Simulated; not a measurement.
# YCrO4: the cost of one run

Method: DFT PBE, scalar-relativistic, plane waves, PAW.

## 1. Starting point

It takes space group I4_1/amd (No. 141, tetragonal). Conventional cell: a = 7.112 Å, b = 7.112 Å, c = 6.251 Å, α = 90.00°, β = 90.00°, γ = 90.00°. Around Y (site symmetry -4m2) lie 8 O at 2.32 to 2.45 Å. Around Cr (site symmetry -4m2) lie 4 O at 1.67 Å. 

Structure file:

```
Y Cr O
1.0
    -3.55600    3.55600    3.12550
     3.55600   -3.55600    3.12550
     3.55600    3.55600   -3.12550
Y Cr O
2 2 8
Direct
  0.00000 0.00000 0.00000
  0.75000 0.25000 0.50000
  0.50000 0.50000 0.00000
  0.25000 0.75000 0.50000
  0.51400 0.33200 0.18200
  0.08200 0.40000 0.31800
  0.15000 0.33200 0.81800
  0.08200 0.76400 0.68200
  0.23600 0.91800 0.31800
  0.66800 0.48600 0.81800
  0.60000 0.91800 0.68200
  0.66800 0.85000 0.18200
```

The moments start at Cr 2.00 μB.

## 2. Full relaxation

Contents of input.yaml:

```yaml
crystal:
  lattice:
    - [-3.556, 3.556, 3.1255]
    - [3.556, -3.556, 3.1255]
    - [3.556, 3.556, -3.1255]
  atoms:
    - { symbol: "Y", position: [0.0, 0.0, 0.0] }
    - { symbol: "Y", position: [0.75, 0.25, 0.5] }
    - { symbol: Cr, position: [0.5, 0.5, 0.0], spin: 2.0 }
    - { symbol: Cr, position: [0.25, 0.75, 0.5], spin: 2.0 }
    - { symbol: O, position: [0.514, 0.332, 0.182] }
    - { symbol: O, position: [0.082, 0.4, 0.318] }
    - { symbol: O, position: [0.15, 0.332, 0.818] }
    - { symbol: O, position: [0.082, 0.764, 0.682] }
    - { symbol: O, position: [0.236, 0.918, 0.318] }
    - { symbol: O, position: [0.668, 0.486, 0.818] }
    - { symbol: O, position: [0.6, 0.918, 0.682] }
    - { symbol: O, position: [0.668, 0.85, 0.182] }
basis:
  ecutwfc: 420
  ecutrho_ratio: 4
kpoints:
  mp_grid: { grid: [8, 8, 8] }
hamiltonian:
  xc: pbe
scf:
  occupations: { method: gaussian, width: 0.05 }
output:
  forces: true
  stress: true
  eigenvalues: true
  populations: true
magnetization:
  spin_polarized: true
relax:
  f_tol: 0.01
  max_steps: 60
  cell: { stress_tol: 0.04 }
```

Started as:

```bash
dft run input.yaml --threads 4 --pin off --max-ram 10240MiB --backend cpu --events-out ev --progress --plain --runs-dir out
```

**Question.** How long does this run take on 4 threads of Intel Xeon Platinum 8488C (Sapphire Rapids), shared host, and how much memory does it need?

About 2.4 min, with a peak of 1.3 GiB.
